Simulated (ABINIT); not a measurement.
Crystal: AgB2.

```
CELL_PARAMETERS angstrom
3.00000 0.00000 0.00000
-1.50000 2.59808 0.00000
0.00000 0.00000 3.24000
ATOMIC_POSITIONS crystal
Ag 0.00000 0.00000 0.00000
B 0.66667 0.33333 0.50000
B 0.33333 0.66667 0.50000
```

* Program: ABINIT 10.8.3 (patched build)
* Task: single point
* Functional: PBE
* Potentials or basis: JTH PAW PBE v2.0
* Cutoff: 463 eV
* k mesh: 10 × 10 × 8
* Occupations: fermi-dirac, width 0.05 eV
* Spin: no spin polarisation

On this cell: pressure 54.9 GPa; largest force under 0.003 eV/Å; band gap on the k mesh none (metal or under the smearing width).

The same run follows on a disturbed copy (atoms moved at random, drawn with an rms of 0.05 Å):

```
Ag B
1.0
     3.00000    0.00000    0.00000
    -1.50000    2.59808    0.00000
     0.00000    0.00000    3.24000
Ag B
1 2
Direct
  0.03604 0.03052 0.99187
  0.65631 0.32991 0.49486
  0.31545 0.66017 0.50955
```

Q: What does the disturbed cell give?

A: The energy (extrapolated to zero smearing) moves by +14.0 meV/atom; pressure 55.9 GPa; largest force 0.739 eV/Å; band gap on the k mesh none (metal or under the smearing width).

Forces on the atoms (eV/Å):
```
Ag  -0.225 -0.231  0.638
B    0.224  0.122  0.093
B    0.000  0.109 -0.731
```

Stress tensor (GPa, compression positive):
```
44.34  1.35 -0.58
 1.35 43.41 -0.66
-0.58 -0.66 80.04
```

Caveats: the atomic spheres overlap; the pressure on the cell as given is tens of GPa (some runs).

Run times: of two timed runs behind this (PBE single point; inputs of 3 atoms), the shorter needed 20 s of wall time and the longer 91 s, on one thread of Arm Neoverse V1. Launch command: `abinit run.abi > log 2>&1`. The hosts were shared, so the times are rough.
